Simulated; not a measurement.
**GePHCl (quartet): PBE, revPBE, r2SCAN, PBE0, B3LYP, CAM-B3LYP over vertical spin and charge gaps and displaced geometries, cc-pVDZ**

Aim: run GePHCl (quartet) with these functionals over vertical spin and charge gaps and displaced geometries, and hold them against the top wave-function level at the same points.

The runs use an electronic-structure code, Gaussian basis; cc-pVDZ, all electrons in the functionals.

Plan: PBE, revPBE, r2SCAN, PBE0, B3LYP, CAM-B3LYP, at charge 0, quartet; charge 0, doublet; charge 0, sextet; charge 1, triplet; charge 1, quintet; displaced geometry v1; displaced geometry v2 (not every functional at every point).

30 further runs of the same task are left out: 6 for a known fault of the program, 13 that didn't finish, 11 set aside as unsound or not needed. Runs told in other sessions of the task aren't counted.

## 1. The geometry

The geometry is a PBE0/def2-TZVP stationary point (not a proven minimum). No spin-orbit coupling is included. The filled d shell of Ge may be among the frozen orbitals whatever the setting's name suggests.

4 atoms, charge 0, spin multiplicity 4.

Atoms are counted from 1 here; the program's logs count them from 0.

Bond lengths: Cl1–Ge2 2.178 Å, Ge2–P3 2.397 Å, P3–H4 1.428 Å. Angles: Cl1–Ge2–P3 108.9°, Ge2–P3–H4 97.2°.

No dispersion term is added. B3LYP takes the VWN-RPA correlation.

The geometry shown and the zero of energy belong to the point charge 0, quartet. The yardstick, UCCSDT(Q), and other wave-function levels (R restricted, U unrestricted, valence and pair active spaces) come from earlier runs.

## 2. PBE, charge 0, quartet

Input file in.yaml:

```yaml
crystal:
  periodic: [false, false, false]
  atoms:
    - {symbol: Cl, position_ang: [0.015099, -0.724902, 1.732758]}
    - {symbol: Ge, position_ang: [0.010213, 0.638031, 0.033528]}
    - {symbol: P, position_ang: [-0.084120, -0.645378, -1.988387]}
    - {symbol: H, position_ang: [1.317890, -0.651656, -2.261202]}
basis:
  gaussian: {orbitals: cc-pVDZ}
magnetization: {spin_polarized: true, initial_magnetization: 3}
hamiltonian: {xc: {name: PBE}}
output: {orbitals: {seedname: orbitals}}
```

On the command line:

```
> dft run in.yaml --threads 1 --pin off --events-out ev --progress --plain --max-ram 2393MiB
```

Standard output (excerpt; [...] marks lines left out):

```text
Functional definition: PBE
  name "PBE"
  cite "Perdew, Burke & Ernzerhof, Phys. Rev. Lett. 77, 3865 (1996) doi:10.1103/PhysRevLett.77.3865"
  parent pbe
[...]
761 factors; integrals over basis functions are off by at most 8.9e-4 eV
[...]
mean field -78325.70383175 eV, -2878.4165247479 hartree, gradient 6.9e-5 eV, S^2 3.755514; 0 other end points of the search recorded, 0 dependent functions left out
reference -78325.70386272 eV, -2878.4165258862 hartree; 34, 31 occupied and 34, 37 virtual orbitals, 761 factors
Total energy: -78325.70386272 eV, -2878.4165258862 hartree
```

Wall time 2.6 s (1 thread of Arm Neoverse V2, shared host).

From the report: ⟨S²⟩ of the determinant 3.756 (pure quartet: 3.75).

## 3. PBE, charge 0, doublet

in.yaml: that of step 2 with these lines changed.

```diff
@@ -9,3 +9,3 @@
   gaussian: {orbitals: cc-pVDZ}
-magnetization: {spin_polarized: true, initial_magnetization: 3}
+magnetization: {spin_polarized: true, initial_magnetization: 1}
 hamiltonian: {xc: {name: PBE}}
```

Same command.

Standard output (excerpt; [...] marks lines left out):

```text
Functional definition: PBE
  name "PBE"
  cite "Perdew, Burke & Ernzerhof, Phys. Rev. Lett. 77, 3865 (1996) doi:10.1103/PhysRevLett.77.3865"
  parent pbe
[...]
761 factors; integrals over basis functions are off by at most 8.9e-4 eV
[...]
mean field -78327.13945912 eV, -2878.4692830808 hartree, gradient 6.0e-5 eV, S^2 0.755197; 5 other end points of the search recorded, 0 dependent functions left out
reference -78327.13948840 eV, -2878.4692841568 hartree; 33, 32 occupied and 35, 36 virtual orbitals, 761 factors
Total energy: -78327.13948840 eV, -2878.4692841568 hartree
```

Wall time 4.1 s (1 thread of Arm Neoverse V2, shared host).

From the report: ⟨S²⟩ of the determinant 0.755 (pure doublet: 0.75).

From charge 0, quartet: -138.5 kJ/mol.

## 4. PBE, charge 0, sextet

in.yaml: that of step 3 with these lines changed.

```diff
@@ -9,3 +9,3 @@
   gaussian: {orbitals: cc-pVDZ}
-magnetization: {spin_polarized: true, initial_magnetization: 1}
+magnetization: {spin_polarized: true, initial_magnetization: 5}
 hamiltonian: {xc: {name: PBE}}
```

The command is unchanged.

Standard output (excerpt; [...] marks lines left out):

```text
Functional definition: PBE
  name "PBE"
  cite "Perdew, Burke & Ernzerhof, Phys. Rev. Lett. 77, 3865 (1996) doi:10.1103/PhysRevLett.77.3865"
  parent pbe
[...]
761 factors; integrals over basis functions are off by at most 8.9e-4 eV
[...]
mean field -78319.48806137 eV, -2878.1880993995 hartree, gradient 5.5e-7 eV, S^2 8.754420; 10 other end points of the search recorded, 0 dependent functions left out
reference -78319.48809257 eV, -2878.1881005462 hartree; 35, 30 occupied and 33, 38 virtual orbitals, 761 factors
Total energy: -78319.48809257 eV, -2878.1881005462 hartree
```

Wall time 9.5 s (1 thread of Arm Neoverse V2, shared host).

From the report: ⟨S²⟩ of the determinant 8.754 (pure sextet: 8.75).

From charge 0, quartet: +599.7 kJ/mol.

## 5. PBE, charge 1, triplet

in.yaml: that of step 4 with these lines changed.

```diff
@@ -9,3 +9,4 @@
   gaussian: {orbitals: cc-pVDZ}
-magnetization: {spin_polarized: true, initial_magnetization: 5}
+total_charge: 1
+magnetization: {spin_polarized: true, initial_magnetization: 2}
 hamiltonian: {xc: {name: PBE}}
```

Same command.

Standard output (excerpt; [...] marks lines left out):

```text
Functional definition: PBE
  name "PBE"
  cite "Perdew, Burke & Ernzerhof, Phys. Rev. Lett. 77, 3865 (1996) doi:10.1103/PhysRevLett.77.3865"
  parent pbe
[...]
761 factors; integrals over basis functions are off by at most 8.9e-4 eV
[...]
mean field -78318.76298266 eV, -2878.1614532484 hartree, gradient 5.1e-5 eV, S^2 2.007573; 0 other end points of the search recorded, 0 dependent functions left out
reference -78318.76301373 eV, -2878.1614543903 hartree; 33, 31 occupied and 35, 37 virtual orbitals, 761 factors
Total energy: -78318.76301373 eV, -2878.1614543903 hartree
```

Run time: 2.4 s. Hardware: 1 thread of Arm Neoverse V2, shared host.

From the report: ⟨S²⟩ of the determinant 2.008 (pure triplet: 2.00).

From charge 0, quartet: +669.7 kJ/mol.

## 6. PBE, charge 1, quintet

in.yaml: that of step 5 with these lines changed.

```diff
@@ -10,3 +10,3 @@
 total_charge: 1
-magnetization: {spin_polarized: true, initial_magnetization: 2}
+magnetization: {spin_polarized: true, initial_magnetization: 4}
 hamiltonian: {xc: {name: PBE}}
```

Same command.

Standard output (excerpt; [...] marks lines left out):

```text
Functional definition: PBE
  name "PBE"
  cite "Perdew, Burke & Ernzerhof, Phys. Rev. Lett. 77, 3865 (1996) doi:10.1103/PhysRevLett.77.3865"
  parent pbe
[...]
761 factors; integrals over basis functions are off by at most 8.9e-4 eV
[...]
mean field -78315.15801282 eV, -2878.0289730503 hartree, gradient 9.8e-6 eV, S^2 6.004479; 7 other end points of the search recorded, 0 dependent functions left out
reference -78315.15804490 eV, -2878.0289742293 hartree; 34, 30 occupied and 34, 38 virtual orbitals, 761 factors
Total energy: -78315.15804490 eV, -2878.0289742293 hartree
```

Run time: 6 s. Hardware: 1 thread of Arm Neoverse V2, shared host.

From the report: ⟨S²⟩ of the determinant 6.004 (pure quintet: 6.00).

From charge 0, quartet: +1017.5 kJ/mol.

## 7. PBE, displaced geometry v1

Input file in.yaml:

```yaml
crystal:
  periodic: [false, false, false]
  atoms:
    - {symbol: Cl, position_ang: [0.005510, -0.725935, 1.750603]}
    - {symbol: Ge, position_ang: [-0.000210, 0.620856, 0.040220]}
    - {symbol: P, position_ang: [-0.046579, -0.603243, -2.024308]}
    - {symbol: H, position_ang: [1.252655, -0.672336, -2.267320]}
basis:
  gaussian: {orbitals: cc-pVDZ}
magnetization: {spin_polarized: true, initial_magnetization: 3}
hamiltonian: {xc: {name: PBE}}
output: {orbitals: {seedname: orbitals}}
```

Same command.

Standard output (excerpt; [...] marks lines left out):

```text
Functional definition: PBE
  name "PBE"
  cite "Perdew, Burke & Ernzerhof, Phys. Rev. Lett. 77, 3865 (1996) doi:10.1103/PhysRevLett.77.3865"
  parent pbe
[...]
759 factors; integrals over basis functions are off by at most 1.0e-3 eV
[...]
mean field -78325.50239497 eV, -2878.4091220829 hartree, gradient 5.5e-5 eV, S^2 3.755635; 0 other end points of the search recorded, 0 dependent functions left out
reference -78325.50242614 eV, -2878.4091232281 hartree; 34, 31 occupied and 34, 37 virtual orbitals, 759 factors
Total energy: -78325.50242614 eV, -2878.4091232281 hartree
```

Wall time 2.6 s (1 thread of Arm Neoverse V2, shared host).

From the report: ⟨S²⟩ of the determinant 3.756 (pure quartet: 3.75).

From charge 0, quartet: +19.4 kJ/mol.

## 8. PBE, displaced geometry v2

Input file in.yaml:

```yaml
crystal:
  periodic: [false, false, false]
  atoms:
    - {symbol: Cl, position_ang: [0.120151, -0.723356, 1.725836]}
    - {symbol: Ge, position_ang: [-0.049609, 0.647951, 0.038199]}
    - {symbol: P, position_ang: [-0.067321, -0.667882, -1.991896]}
    - {symbol: H, position_ang: [1.417797, -0.729429, -2.246497]}
basis:
  gaussian: {orbitals: cc-pVDZ}
magnetization: {spin_polarized: true, initial_magnetization: 3}
hamiltonian: {xc: {name: PBE}}
output: {orbitals: {seedname: orbitals}}
```

The command is unchanged.

Standard output (excerpt; [...] marks lines left out):

```text
Functional definition: PBE
  name "PBE"
  cite "Perdew, Burke & Ernzerhof, Phys. Rev. Lett. 77, 3865 (1996) doi:10.1103/PhysRevLett.77.3865"
  parent pbe
[...]
759 factors; integrals over basis functions are off by at most 1.3e-3 eV
[...]
mean field -78325.69749336 eV, -2878.4162918164 hartree, gradient 9.0e-5 eV, S^2 3.755548; 0 other end points of the search recorded, 0 dependent functions left out
reference -78325.69752437 eV, -2878.4162929561 hartree; 34, 31 occupied and 34, 37 virtual orbitals, 759 factors
Total energy: -78325.69752437 eV, -2878.4162929561 hartree
```

Wall time 2.5 s (1 thread of Arm Neoverse V2, shared host).

From the report: ⟨S²⟩ of the determinant 3.756 (pure quartet: 3.75).

From charge 0, quartet: +0.6 kJ/mol.

## 9. revPBE, charge 0, quartet

Input file in.yaml:

```yaml
crystal:
  periodic: [false, false, false]
  atoms:
    - {symbol: Cl, position_ang: [0.015099, -0.724902, 1.732758]}
    - {symbol: Ge, position_ang: [0.010213, 0.638031, 0.033528]}
    - {symbol: P, position_ang: [-0.084120, -0.645378, -1.988387]}
    - {symbol: H, position_ang: [1.317890, -0.651656, -2.261202]}
basis:
  gaussian: {orbitals: cc-pVDZ}
magnetization: {spin_polarized: true, initial_magnetization: 3}
hamiltonian: {xc: {name: revPBE}}
```

The command is unchanged.

Standard output (excerpt; [...] marks lines left out):

```text
Functional definition: revPBE
  name "revPBE"
  cite "Zhang & Yang, Phys. Rev. Lett. 80, 890 (1998) doi:10.1103/PhysRevLett.80.890"
  cite "Perdew, Burke & Ernzerhof, Phys. Rev. Lett. 77, 3865 (1996) doi:10.1103/PhysRevLett.77.3865"
[...]
761 factors; integrals over basis functions are off by at most 8.9e-4 eV
[...]
mean field -78335.37021051 eV, -2878.7717576151 hartree, gradient 8.2e-5 eV, S^2 3.756377; 0 other end points of the search recorded, 0 dependent functions left out
reference -78335.37024908 eV, -2878.7717590327 hartree; 34, 31 occupied and 34, 37 virtual orbitals, 761 factors
Total energy: -78335.37024908 eV, -2878.7717590327 hartree
```

It took 2.4 s on 1 thread of Arm Neoverse V2, shared host.

From the report: ⟨S²⟩ of the determinant 3.756 (pure quartet: 3.75).

## 10. revPBE, charge 1, triplet

in.yaml: that of step 9 with these lines changed.

```diff
@@ -9,3 +9,4 @@
   gaussian: {orbitals: cc-pVDZ}
-magnetization: {spin_polarized: true, initial_magnetization: 3}
+total_charge: 1
+magnetization: {spin_polarized: true, initial_magnetization: 2}
 hamiltonian: {xc: {name: revPBE}}
```

Same command.

Standard output (excerpt; [...] marks lines left out):

```text
Functional definition: revPBE
  name "revPBE"
  cite "Zhang & Yang, Phys. Rev. Lett. 80, 890 (1998) doi:10.1103/PhysRevLett.80.890"
  cite "Perdew, Burke & Ernzerhof, Phys. Rev. Lett. 77, 3865 (1996) doi:10.1103/PhysRevLett.77.3865"
[...]
761 factors; integrals over basis functions are off by at most 8.9e-4 eV
[...]
mean field -78328.45480178 eV, -2878.5176210320 hartree, gradient 6.7e-5 eV, S^2 2.008647; 0 other end points of the search recorded, 0 dependent functions left out
reference -78328.45484046 eV, -2878.5176224534 hartree; 33, 31 occupied and 35, 37 virtual orbitals, 761 factors
Total energy: -78328.45484046 eV, -2878.5176224534 hartree
```

Run time: 2.6 s. Hardware: 1 thread of Arm Neoverse V2, shared host.

From the report: ⟨S²⟩ of the determinant 2.009 (pure triplet: 2.00).

From charge 0, quartet: +667.2 kJ/mol.

## 11. revPBE, displaced geometry v1

Input file in.yaml:

```yaml
crystal:
  periodic: [false, false, false]
  atoms:
    - {symbol: Cl, position_ang: [0.005510, -0.725935, 1.750603]}
    - {symbol: Ge, position_ang: [-0.000210, 0.620856, 0.040220]}
    - {symbol: P, position_ang: [-0.046579, -0.603243, -2.024308]}
    - {symbol: H, position_ang: [1.252655, -0.672336, -2.267320]}
basis:
  gaussian: {orbitals: cc-pVDZ}
magnetization: {spin_polarized: true, initial_magnetization: 3}
hamiltonian: {xc: {name: revPBE}}
```

The command is unchanged.

Standard output (excerpt; [...] marks lines left out):

```text
Functional definition: revPBE
  name "revPBE"
  cite "Zhang & Yang, Phys. Rev. Lett. 80, 890 (1998) doi:10.1103/PhysRevLett.80.890"
  cite "Perdew, Burke & Ernzerhof, Phys. Rev. Lett. 77, 3865 (1996) doi:10.1103/PhysRevLett.77.3865"
[...]
759 factors; integrals over basis functions are off by at most 1.0e-3 eV
[...]
mean field -78335.16995903 eV, -2878.7643985090 hartree, gradient 6.7e-5 eV, S^2 3.756518; 0 other end points of the search recorded, 0 dependent functions left out
reference -78335.16999785 eV, -2878.7643999355 hartree; 34, 31 occupied and 34, 37 virtual orbitals, 759 factors
Total energy: -78335.16999785 eV, -2878.7643999355 hartree
```

It took 2.5 s on 1 thread of Arm Neoverse V2, shared host.

From the report: ⟨S²⟩ of the determinant 3.757 (pure quartet: 3.75).

From charge 0, quartet: +19.3 kJ/mol.

## 12. r2SCAN, charge 0, quartet

Input file in.yaml:

```yaml
crystal:
  periodic: [false, false, false]
  atoms:
    - {symbol: Cl, position_ang: [0.015099, -0.724902, 1.732758]}
    - {symbol: Ge, position_ang: [0.010213, 0.638031, 0.033528]}
    - {symbol: P, position_ang: [-0.084120, -0.645378, -1.988387]}
    - {symbol: H, position_ang: [1.317890, -0.651656, -2.261202]}
basis:
  gaussian: {orbitals: cc-pVDZ}
magnetization: {spin_polarized: true, initial_magnetization: 3}
hamiltonian: {xc: {name: r2SCAN}}
output: {forces: true}
```

Launched as before.

Standard output:

```text
Functional definition: r2SCAN
  name "r2SCAN"
  cite "Furness, Kaplan, Ning, Perdew & Sun, J. Phys. Chem. Lett. 11, 8208 (2020) doi:10.1021/acs.jpclett.0c02405"
  cite "Furness, Kaplan, Ning, Perdew & Sun, J. Phys. Chem. Lett. 11, 9248 (2020) doi:10.1021/acs.jpclett.0c03077"
  parent r2scan
  parameter k0 = 0.174
  parameter k1 = 0.065
  parameter a1 = 4.9479
  exchange = r2scan_x(k0 = k0, k1 = k1, a1 = a1)
  correlation = r2scan_c
761 factors; integrals over basis functions are off by at most 8.9e-4 eV
mean field evaluation 1: about -78341.4600 eV, gradient 7.9e0 eV
mean field evaluation 2: about -78341.2856 eV, gradient 9.7e0 eV
mean field evaluation 4: about -78341.9100 eV, gradient 7.0e-1 eV
mean field evaluation 8: about -78341.9132 eV, gradient 3.8e-2 eV
mean field evaluation 16: about -78341.9132 eV, gradient 4.5e-5 eV
mean field -78341.91320788 eV, -2879.0122083337 hartree, gradient 4.5e-5 eV, S^2 3.762376; 0 other end points of the search recorded, 0 dependent functions left out
the calculation of the forces begins
reference -78341.91321716 eV, -2879.0122086745 hartree; 34, 31 occupied and 34, 37 virtual orbitals, 761 factors
Total energy: -78341.91321716 eV, -2879.0122086745 hartree
Atom 0 at     0.015099    -0.724902     1.732758 Å, force     0.000135    -0.232487     0.260653 eV/Å
Atom 1 at     0.010213     0.638031     0.033528 Å, force    -0.005680     0.283148    -0.210248 eV/Å
Atom 2 at    -0.084120    -0.645378    -1.988387 Å, force    -0.285482    -0.041553     0.018359 eV/Å
Atom 3 at     1.317890    -0.651656    -2.261202 Å, force     0.291026    -0.009108    -0.068763 eV/Å
Dipole moment:     0.116231     0.130694    -0.449343 e Å
```

Wall time 7.5 s (1 thread of Arm Neoverse V2, shared host).

From the report: ⟨S²⟩ of the determinant 3.762 (pure quartet: 3.75).

## 13. r2SCAN, charge 0, doublet

in.yaml: that of step 12 with these lines changed.

```diff
@@ -9,4 +9,3 @@
   gaussian: {orbitals: cc-pVDZ}
-magnetization: {spin_polarized: true, initial_magnetization: 3}
+magnetization: {spin_polarized: true, initial_magnetization: 1}
 hamiltonian: {xc: {name: r2SCAN}}
-output: {forces: true}
```

The command is unchanged.

Standard output (excerpt; [...] marks lines left out):

```text
Functional definition: r2SCAN
  name "r2SCAN"
  cite "Furness, Kaplan, Ning, Perdew & Sun, J. Phys. Chem. Lett. 11, 8208 (2020) doi:10.1021/acs.jpclett.0c02405"
  cite "Furness, Kaplan, Ning, Perdew & Sun, J. Phys. Chem. Lett. 11, 9248 (2020) doi:10.1021/acs.jpclett.0c03077"
  parent r2scan
[...]
761 factors; integrals over basis functions are off by at most 8.9e-4 eV
[...]
mean field -78343.18649563 eV, -2879.0590007955 hartree, gradient 1.8e-5 eV, S^2 0.761423; 6 other end points of the search recorded, 0 dependent functions left out
reference -78343.18650432 eV, -2879.0590011148 hartree; 33, 32 occupied and 35, 36 virtual orbitals, 761 factors
Total energy: -78343.18650432 eV, -2879.0590011148 hartree
```

Wall time 12 s (1 thread of Arm Neoverse V2, shared host).

From the report: ⟨S²⟩ of the determinant 0.761 (pure doublet: 0.75).

From charge 0, quartet: -122.9 kJ/mol.

(Continued in part 2 of 4.)
